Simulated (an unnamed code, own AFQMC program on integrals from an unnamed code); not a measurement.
# ZrCH₃+ (singlet): AFQMC on the coupled-cluster ladder, def2-SVP

Aim: compute ZrCH₃+ (singlet) with auxiliary-field quantum Monte Carlo on the same integrals as coupled cluster, and set the energies side by side.

Computed with the unnamed code, Gaussian basis, and an in-house AFQMC program on its integrals; all values are calculated. Level: def2-SVP, frozen cores.

Plan: CCSD(T) on RHF; CCSDT(Q) on RHF; PBE (unrestricted); r2SCAN (unrestricted); PBE0 (unrestricted); B3LYP (unrestricted); B2PLYP (unrestricted); Phaseless AFQMC, CISD trial on RHF; UHF; CCSD(T) on UHF; CCSDT(Q) on UHF; Phaseless AFQMC, CISD trial on UHF.

1 further run of the same task is left out (it didn't finish).

**1. What is computed**

The geometry is a PBE0/def2-TZVP stationary point (not a proven minimum) of the parent state, kept for this charge and spin. No spin-orbit coupling is included. Elements past krypton take def2 core potentials.

5 atoms, charge 1, spin multiplicity 1.

Atoms are counted from 1 here; the program's logs count them from 0.

Bond lengths: Zr1–C2 2.159 Å, C2–H3 1.100 Å, C2–H4 1.098 Å, C2–H5 1.098 Å. Angles: Zr1–C2–H3 106.5°, Zr1–C2–H4 111.6°, Zr1–C2–H5 111.6°, H3–C2–H4 109.0°, H3–C2–H5 109.0°, H4–C2–H5 109.0°.

Coordinates:

```xyz
5
CH3Zr
Zr    0.0000    0.0002    0.3161
C     0.0000    0.0032   -1.8427
H    -0.0001   -1.0512   -2.1575
H     0.8937    0.4969   -2.2459
H    -0.8936    0.4971   -2.2459
```

**2. CCSD(T) on RHF**

in.yaml

```yaml
crystal:
  periodic: [false, false, false]
  atoms:
    - {symbol: Zr, position_ang: [0.000000, 0.000213, 0.316076]}
    - {symbol: C, position_ang: [0.000000, 0.003183, -1.842652]}
    - {symbol: H, position_ang: [-0.000116, -1.051188, -2.157485]}
    - {symbol: H, position_ang: [0.893681, 0.496882, -2.245935]}
    - {symbol: H, position_ang: [-0.893571, 0.497079, -2.245935]}
basis:
  gaussian: {orbitals: def2-SVP}
total_charge: 1
magnetization: {spin_polarized: false}
correlation: {method: ccsd_t, electrons: outside_noble_gas, hamiltonian_folder: ham}
```

Command:

```bash
$ dft run in.yaml --threads 1 --pin off --events-out ev --progress --plain --max-ram 15360MiB --backend cuda --devices 0, --max-vram 18GiB
```

The program printed, cut to the lines that bear on the results:

```text
Functional definition: HF
  name "HF"
  cite "Fock, Z. Phys. 61, 126 (1930) doi:10.1007/BF01340294"
  parent pbe
[...]
634 factors; integrals over basis functions are off by at most 1.1e-3 eV
[...]
mean field -2333.77081845 eV, -85.7644956915 hartree, gradient 5.4e-6 eV, S^2 0.000000; 15 other end points of the search recorded, 0 dependent functions left out; unrestricted orbitals would lower it
[...]
determinant -2333.77081845 eV, -85.7644956915 hartree, with singles and doubles -2339.81985991 eV, -85.9867938649 hartree
determinant -2333.76723389 eV, -85.7643639612 hartree, with singles and doubles -2339.81746191 eV, -85.9867057400 hartree
determinant -2333.65473459 eV, -85.7602296880 hartree, with singles and doubles -2340.13579821 eV, -85.9984043831 hartree
determinant -2332.51132809 eV, -85.7182102745 hartree, with singles and doubles -2338.63576866 eV, -85.9432793139 hartree
determinant -2333.77081845 eV, -85.7644956915 hartree, with singles and doubles -2339.97843365 eV, -85.9926213425 hartree
determinant -2333.76723389 eV, -85.7643639612 hartree, with singles and doubles -2339.97890776 eV, -85.9926387656 hartree
determinant -2333.65473459 eV, -85.7602296880 hartree, with singles and doubles -2340.18751067 eV, -86.0003047812 hartree
unrestricted determinant -2334.87627365 eV, -85.8051204205 hartree, S^2 1.0047
5 core orbitals not correlated: weight in the atoms' cores, before any rotation towards them, 0.997 or more for the frozen orbitals, at most 0.001 for the correlated occupied ones
reference -2333.65473459 eV, -85.7602296880 hartree; 5, 5 occupied and 50, 50 virtual orbitals, 634 factors
second order -5.49456176 eV of doubles, -0.00000000 eV of singles
cycle   1  -6.53277334 eV  change    2.8e-6 eV  update   4.6e-6
[...]
cycle   4  -6.53275679 eV  change    4.4e-6 eV  update   1.8e-6
perturbative correction -0.33201256 eV, -0.0122012365 hartree
Total energy: -2340.51950394 eV, -86.0125053086 hartree
```

Run time: 21 s. Hardware: 1 × NVIDIA H100 80GB HBM3 with 1 thread of AMD EPYC 7R13 (Zen 3), shared host; peak host memory 1.6 GiB.

From the report: correlation -6.8648 eV; T1 0.017; largest double amplitude 0.39.

This run also writes the integrals to the folder ham.

**3. CCSDT(Q) on RHF**

in.yaml, as its differences from that of step 2:

```diff
@@ -12,2 +12,2 @@
 magnetization: {spin_polarized: false}
-correlation: {method: ccsd_t, electrons: outside_noble_gas, hamiltonian_folder: ham}
+correlation: {method: ccsdt_q, electrons: outside_noble_gas}
```

Launched as before.

The program printed, cut to the lines that bear on the results:

```text
Functional definition: HF
  name "HF"
  cite "Fock, Z. Phys. 61, 126 (1930) doi:10.1007/BF01340294"
  parent pbe
[...]
1133 factors; integrals over basis functions are off by at most 1.9e-7 eV
[...]
mean field -2333.77083251 eV, -85.7644962079 hartree, gradient 2.8e-6 eV, S^2 0.000000; 15 other end points of the search recorded, 0 dependent functions left out; unrestricted orbitals would lower it
[...]
determinant -2333.77083251 eV, -85.7644962079 hartree, with singles and doubles -2339.81988251 eV, -85.9867946955 hartree
determinant -2333.76724747 eV, -85.7643644604 hartree, with singles and doubles -2339.81748293 eV, -85.9867065126 hartree
determinant -2333.65473795 eV, -85.7602298116 hartree, with singles and doubles -2340.13580924 eV, -85.9984047884 hartree
determinant -2332.51134038 eV, -85.7182107261 hartree, with singles and doubles -2338.63578803 eV, -85.9432800259 hartree
determinant -2333.77083251 eV, -85.7644962079 hartree, with singles and doubles -2339.97844430 eV, -85.9926217336 hartree
determinant -2333.76724747 eV, -85.7643644604 hartree, with singles and doubles -2339.97892059 eV, -85.9926392371 hartree
determinant -2333.65473795 eV, -85.7602298116 hartree, with singles and doubles -2340.18751995 eV, -86.0003051223 hartree
unrestricted determinant -2334.87628443 eV, -85.8051208169 hartree, S^2 1.0047
5 core orbitals not correlated: weight in the atoms' cores, before any rotation towards them, 0.997 or more for the frozen orbitals, at most 0.001 for the correlated occupied ones
reference -2333.65473795 eV, -85.7602298116 hartree; 5, 5 occupied and 50, 50 virtual orbitals, 1133 factors
second order -5.49458246 eV of doubles, -0.00000000 eV of singles
cycle   1  -5.93868093 eV  change   -4.4e-1 eV  update   9.8e-2
[...]
cycle  12  -6.90277597 eV  change   -2.4e-7 eV  update   1.2e-7
perturbative correction -0.02544261 eV, -0.0009349985 hartree
WARN: these amplitudes may be one of several solutions (largest doubles amplitude 0.52, level shift 0.00 eV)
Total energy: -2340.58295652 eV, -86.0148371480 hartree
```

It took 21 s on 1 × NVIDIA H100 80GB HBM3 with 1 thread of AMD EPYC 7R13 (Zen 3), shared host; peak host memory 1.6 GiB.

From the report: correlation -6.9282 eV; T1 0.018; largest double amplitude 0.52. The report flags that the cluster equations may have other roots.

**4. PBE (unrestricted)**

in.yaml, as its differences from that of step 3:

```diff
@@ -11,3 +11,4 @@
 total_charge: 1
-magnetization: {spin_polarized: false}
-correlation: {method: ccsdt_q, electrons: outside_noble_gas}
+magnetization: {spin_polarized: true, initial_magnetization: 0}
+hamiltonian: {xc: {name: PBE}}
+output: {orbitals: {seedname: orbitals}}
```

Command:

```bash
$ dft run in.yaml --threads 1 --pin off --events-out ev --progress --plain --max-ram 5120MiB --backend cpu
```

The program printed, cut to the lines that bear on the results:

```text
Functional definition: PBE
  name "PBE"
  cite "Perdew, Burke & Ernzerhof, Phys. Rev. Lett. 77, 3865 (1996) doi:10.1103/PhysRevLett.77.3865"
  parent pbe
[...]
610 factors; their error is unknown
[...]
mean field -2353.94168013 eV, -86.5057611859 hartree, gradient 3.4e-6 eV, S^2 0.997713; 13 other end points of the search recorded, 0 dependent functions left out
reference -2353.94172480 eV, -86.5057628273 hartree; 10, 10 occupied and 50, 50 virtual orbitals, 610 factors
Total energy: -2353.94172480 eV, -86.5057628273 hartree
```

Run time: 72 s. Hardware: 1 thread of AMD EPYC 7R13 (Zen 3), shared host; peak memory 1.6 GiB.

From the report: ⟨S²⟩ of the determinant 0.998 (pure singlet: 0.00). The determinant is far from a pure spin state, so its energy mixes those of several spin states (harmless only where they are near-degenerate, as at dissociation).

**5. r2SCAN (unrestricted)**

in.yaml, as its differences from that of step 4:

```diff
@@ -12,3 +12,2 @@
 magnetization: {spin_polarized: true, initial_magnetization: 0}
-hamiltonian: {xc: {name: PBE}}
-output: {orbitals: {seedname: orbitals}}
+hamiltonian: {xc: {name: r2SCAN}}
```

The command is unchanged.

The program printed, cut to the lines that bear on the results:

```text
Functional definition: r2SCAN
  name "r2SCAN"
  cite "Furness, Kaplan, Ning, Perdew & Sun, J. Phys. Chem. Lett. 11, 8208 (2020) doi:10.1021/acs.jpclett.0c02405"
  cite "Furness, Kaplan, Ning, Perdew & Sun, J. Phys. Chem. Lett. 11, 9248 (2020) doi:10.1021/acs.jpclett.0c03077"
  parent r2scan
[...]
610 factors; their error is unknown
[...]
mean field -2355.19799554 eV, -86.5519299255 hartree, gradient 2.2e-6 eV, S^2 1.001538; 20 other end points of the search recorded, 0 dependent functions left out
reference -2355.19801420 eV, -86.5519306114 hartree; 10, 10 occupied and 50, 50 virtual orbitals, 610 factors
Total energy: -2355.19801420 eV, -86.5519306114 hartree
```

Run time: 97 s. Hardware: 1 thread of AMD EPYC 7R13 (Zen 3), shared host; peak memory 1.6 GiB.

From the report: ⟨S²⟩ of the determinant 1.002 (pure singlet: 0.00). The determinant is far from a pure spin state, so its energy mixes those of several spin states (harmless only where they are near-degenerate, as at dissociation).

**6. PBE0 (unrestricted)**

in.yaml, as its differences from that of step 5:

```diff
@@ -12,2 +12,3 @@
 magnetization: {spin_polarized: true, initial_magnetization: 0}
-hamiltonian: {xc: {name: r2SCAN}}
+hamiltonian: {xc: {name: PBE0}}
+output: {orbitals: {seedname: orbitals}}
```

The command is unchanged.

The program printed, cut to the lines that bear on the results:

```text
Functional definition: PBE0
  name "PBE0"
  cite "Adamo & Barone, J. Chem. Phys. 110, 6158 (1999) doi:10.1063/1.478522"
  cite "Perdew, Burke & Ernzerhof, Phys. Rev. Lett. 77, 3865 (1996) doi:10.1103/PhysRevLett.77.3865"
  parent pbe
[...]
685 factors; their error is unknown
[...]
mean field -2353.62247138 eV, -86.4940304807 hartree, gradient 2.9e-6 eV, S^2 1.001593; 14 other end points of the search recorded, 0 dependent functions left out
reference -2353.62250427 eV, -86.4940316894 hartree; 10, 10 occupied and 50, 50 virtual orbitals, 685 factors
Total energy: -2353.62250427 eV, -86.4940316894 hartree
```

Run time: 47 s. Hardware: 1 thread of AMD EPYC 7R13 (Zen 3), shared host; peak memory 1.6 GiB.

From the report: ⟨S²⟩ of the determinant 1.002 (pure singlet: 0.00). The determinant is far from a pure spin state, so its energy mixes those of several spin states (harmless only where they are near-degenerate, as at dissociation).

**7. B3LYP (unrestricted)**

in.yaml, as its differences from that of step 6:

```diff
@@ -12,3 +12,2 @@
 magnetization: {spin_polarized: true, initial_magnetization: 0}
-hamiltonian: {xc: {name: PBE0}}
-output: {orbitals: {seedname: orbitals}}
+hamiltonian: {xc: {name: B3LYP}}
```

Launched as before.

The program printed, cut to the lines that bear on the results:

```text
Functional definition: B3LYP
  name "B3LYP"
  cite "Stephens, Devlin, Chabalowski & Frisch, J. Phys. Chem. 98, 11623 (1994) doi:10.1021/j100096a001"
  cite "Becke, Phys. Rev. A 38, 3098 (1988) doi:10.1103/PhysRevA.38.3098"
  cite "Lee, Yang & Parr, Phys. Rev. B 37, 785 (1988) doi:10.1103/PhysRevB.37.785"
  cite "Vosko, Wilk & Nusair, Can. J. Phys. 58, 1200 (1980) doi:10.1139/p80-159"
[...]
654 factors; their error is unknown
[...]
mean field -2355.87680223 eV, -86.5768756114 hartree, gradient 2.4e-6 eV, S^2 0.999173; 15 other end points of the search recorded, 0 dependent functions left out
reference -2355.87701981 eV, -86.5768836072 hartree; 10, 10 occupied and 50, 50 virtual orbitals, 654 factors
Total energy: -2355.87701981 eV, -86.5768836072 hartree
```

It took 53 s on 1 thread of AMD EPYC 7R13 (Zen 3), shared host; peak memory 1.6 GiB.

From the report: ⟨S²⟩ of the determinant 0.999 (pure singlet: 0.00). The determinant is far from a pure spin state, so its energy mixes those of several spin states (harmless only where they are near-degenerate, as at dissociation).

**8. B2PLYP (unrestricted)**

in.yaml, as its differences from that of step 7:

```diff
@@ -12,2 +12,3 @@
 magnetization: {spin_polarized: true, initial_magnetization: 0}
-hamiltonian: {xc: {name: B3LYP}}
+hamiltonian: {xc: {name: B2PLYP}}
+correlation: {electrons: outside_noble_gas}
```

The command is unchanged.

The program printed, cut to the lines that bear on the results:

```text
Functional definition: B2PLYP
  name "B2PLYP"
  cite "Grimme, J. Chem. Phys. 124, 034108 (2006) doi:10.1063/1.2148954"
  cite "Becke, Phys. Rev. A 38, 3098 (1988) doi:10.1103/PhysRevA.38.3098"
  cite "Lee, Yang & Parr, Phys. Rev. B 37, 785 (1988) doi:10.1103/PhysRevB.37.785"
[...]
634 factors; integrals over basis functions are off by at most 1.1e-3 eV
[...]
mean field -2347.89526084 eV, -86.2835593752 hartree, gradient 1.7e-10 eV, S^2 1.002282; 11 other end points of the search recorded, 0 dependent functions left out
5 core orbitals not correlated: weight in the atoms' cores, before any rotation towards them, 0.998 or more for the frozen orbitals, at most 0.001 for the correlated occupied ones
reference -2347.89539664 eV, -86.2835643659 hartree; 5, 5 occupied and 50, 50 virtual orbitals, 634 factors
second order -6.38264683 eV of doubles, -0.00000000 eV of singles
Total energy: -2349.61871128 eV, -86.3468950109 hartree
```

Wall time 79 s (1 thread of AMD EPYC 7R13 (Zen 3), shared host); peak memory 1.6 GiB.

From the report: ⟨S²⟩ of the determinant 1.002 (pure singlet: 0.00). The determinant is far from a pure spin state, so its energy mixes those of several spin states (harmless only where they are near-degenerate, as at dissociation).

**9. Phaseless AFQMC, CISD trial on RHF**

It reads the integrals that the CCSD(T) run on this determinant wrote.

Command:

```bash
$ afqmc ham --method phaseless --trial cisd --walkers 4000 --populations 20 --least-time 60 --time-step 0.005 --steps-per-block 50 --equilibration-blocks 40 --max-blocks 4000 --target-error 0.00019 --factor-cut 1e-05 --seed 4942 --release-times 0.24,0.5,1,1.5 --release-step 0.02 --release-every 3 --taylor-order 6
```

The program printed:

```text
orbitals 55  electrons 5 5  factors 472 of 634
reference energy -85.76022969 Eh
CCSD correlation -0.24007425 Eh in 25 cycles, weight of the determinant in the CISD state 0.6750
energy of the start -86.000303 Eh
 block  time / (1/Eh)  mean weight  energy / Eh
     1     0.250  1.0000  -85.997166
     2     0.500  1.0001  -85.998685
     3     0.750  1.0000  -86.000956
     4     1.000  1.0000  -86.002361
     5     1.250  0.9997  -86.003846
     6     1.500  0.9997  -86.005083
     7     1.750  1.0004  -86.005969
     8     2.000  1.0005  -86.005832
     9     2.250  0.9998  -86.006381
    10     2.500  0.9999  -86.006377
    13     3.250  1.0000  -86.008265
    17     4.250  1.0001  -86.007790
    21     5.250  1.0000  -86.007342
    25     6.250  0.9999  -86.009425
    29     7.250  0.9999  -86.007775
    33     8.250  1.0001  -86.009564
    37     9.250  1.0000  -86.008700
    41    10.250  1.0001  -86.009691
    45    11.250  0.9999  -86.011649
    49    12.250  1.0003  -86.008690
    53    13.250  1.0005  -86.010600
    57    14.250  1.0001  -86.012654
    61    15.250  1.0003  -86.012326
    65    16.250  0.9999  -86.011685
    69    17.250  1.0006  -86.011257
    73    18.250  1.0000  -86.013274
    77    19.250  1.0002  -86.012365
    81    20.250  1.0001  -86.011504
    85    21.250  1.0005  -86.013221
    89    22.250  0.9999  -86.010557
    93    23.250  1.0001  -86.009920
    97    24.250  1.0000  -86.011084
   101    25.250  0.9997  -86.012437
   105    26.250  0.9997  -86.011973
   109    27.250  1.0001  -86.010142
   113    28.250  1.0000  -86.012268
   117    29.250  0.9998  -86.012981
   121    30.250  1.0000  -86.012375
   125    31.250  0.9999  -86.011171
   129    32.250  1.0002  -86.010871
   133    33.250  1.0000  -86.013093
   137    34.250  0.9997  -86.012057
   141    35.250  0.9999  -86.011744
   145    36.250  0.9999  -86.009327
   149    37.250  1.0000  -86.012349
   153    38.250  0.9998  -86.012002
   157    39.250  1.0001  -86.009960
   161    40.250  1.0004  -86.012731
   165    41.250  1.0002  -86.011276
   169    42.250  1.0002  -86.012068
   173    43.250  1.0005  -86.013790
error from the spread of 20 populations
released: time / (1/Eh)  energy / Eh  error  mean overlap
  0.24  -86.011740  0.000257  1.0010
  0.50  -86.011844  0.000220  1.0015
  1.00  -86.011710  0.000261  1.0027
  1.50  -86.011925  0.000313  1.0052
energy -86.011957 +/- 0.000257 Eh
```

Hardware: 1 × NVIDIA H100 80GB HBM3 with 2 threads of AMD EPYC 7R13 (Zen 3), shared host.

Energy -2340.5046 ± 0.0070 eV. Caveats: constraint bias not in the error.

**10. UHF**

in.yaml, as its differences from that of step 8:

```diff
@@ -12,3 +12,3 @@
 magnetization: {spin_polarized: true, initial_magnetization: 0}
-hamiltonian: {xc: {name: B2PLYP}}
-correlation: {electrons: outside_noble_gas}
+hamiltonian: {xc: hf}
+output: {orbitals: {seedname: orbitals}}
```

Command:

```bash
$ dft run in.yaml --threads 1 --pin off --events-out ev --progress --plain --max-ram 15360MiB --backend cuda --devices 0, --max-vram 18GiB
```

The program printed, cut to the lines that bear on the results:

```text
Functional definition: HF
  name "HF"
  cite "Fock, Z. Phys. 61, 126 (1930) doi:10.1007/BF01340294"
  parent pbe
[...]
634 factors; integrals over basis functions are off by at most 1.1e-3 eV
[...]
mean field -2334.87627368 eV, -85.8051204218 hartree, gradient 2.0e-6 eV, S^2 1.004720; 9 other end points of the search recorded, 0 dependent functions left out
reference -2334.87627368 eV, -85.8051204218 hartree; 10, 10 occupied and 50, 50 virtual orbitals, 634 factors
Total energy: -2334.87627368 eV, -85.8051204218 hartree
```

It took 3.4 s on 1 × NVIDIA H100 80GB HBM3 with 1 thread of AMD EPYC 7R13 (Zen 3), shared host; peak host memory 1.6 GiB.

From the report: ⟨S²⟩ of the determinant 1.005 (pure singlet: 0.00). The determinant is far from a pure spin state, so its energy mixes those of several spin states (harmless only where they are near-degenerate, as at dissociation).

**11. CCSD(T) on UHF**

in.yaml, as its differences from that of step 10:

```diff
@@ -12,3 +12,2 @@
 magnetization: {spin_polarized: true, initial_magnetization: 0}
-hamiltonian: {xc: hf}
-output: {orbitals: {seedname: orbitals}}
+correlation: {method: ccsd_t, electrons: outside_noble_gas, hamiltonian_folder: ham}
```

Launched as before.

The program printed, cut to the lines that bear on the results:

```text
Functional definition: HF
  name "HF"
  cite "Fock, Z. Phys. 61, 126 (1930) doi:10.1007/BF01340294"
  parent pbe
[...]
634 factors; integrals over basis functions are off by at most 1.1e-3 eV
[...]
mean field -2334.87627368 eV, -85.8051204218 hartree, gradient 2.5e-10 eV, S^2 1.004720; 25 other end points of the search recorded, 0 dependent functions left out
determinant -2334.87627368 eV, -85.8051204218 hartree, with singles and doubles -2340.61579856 eV, -86.0160440709 hartree
determinant -2334.87590304 eV, -85.8051068010 hartree, with singles and doubles -2340.61462049 eV, -86.0160007773 hartree
determinant -2334.58907006 eV, -85.7945658833 hartree, with singles and doubles -2340.29769503 eV, -86.0043539817 hartree
determinant -2334.57859551 eV, -85.7941809506 hartree, with singles and doubles -2340.28402657 eV, -86.0038516749 hartree
[...]
determinant -2333.28124919 eV, -85.7465043529 hartree, with singles and doubles -2339.55076081 eV, -85.9769046553 hartree
determinant -2334.44223171 eV, -85.7891696736 hartree, with no singles and doubles
determinant -2333.65473459 eV, -85.7602296880 hartree, with singles and doubles -2340.09381076 eV, -85.9968613729 hartree
5 core orbitals not correlated: weight in the atoms' cores, before any rotation towards them, 0.997 or more for the frozen orbitals, at most 0.002 for the correlated occupied ones
reference -2334.87627368 eV, -85.8051204218 hartree; 5, 5 occupied and 50, 50 virtual orbitals, 634 factors
second order -5.06728867 eV of doubles, -0.00000000 eV of singles
cycle   1  -5.80128637 eV  change    1.0e-6 eV  update   6.6e-6
perturbative correction -0.21651213 eV, -0.0079566739 hartree
WARN: the results are in doubt because among natural orbitals the method converges to other amplitudes
Total energy: -2340.89407218 eV, -86.0262704375 hartree
In doubt: among natural orbitals the method converges to other amplitudes
```

Run time: 15 s. Hardware: 1 × NVIDIA H100 80GB HBM3 with 1 thread of AMD EPYC 7R13 (Zen 3), shared host; peak host memory 1.6 GiB.

From the report: ⟨S²⟩ of the determinant 1.005 (pure singlet: 0.00); correlation -6.0178 eV; T1 0.027; largest double amplitude 0.15. The determinant is far from a pure spin state, so its energy mixes those of several spin states (harmless only where they are near-degenerate, as at dissociation). Mind the lines of doubt at the end of the log.

This run also writes the integrals to the folder ham.

(Continued in part 2 of 2.)
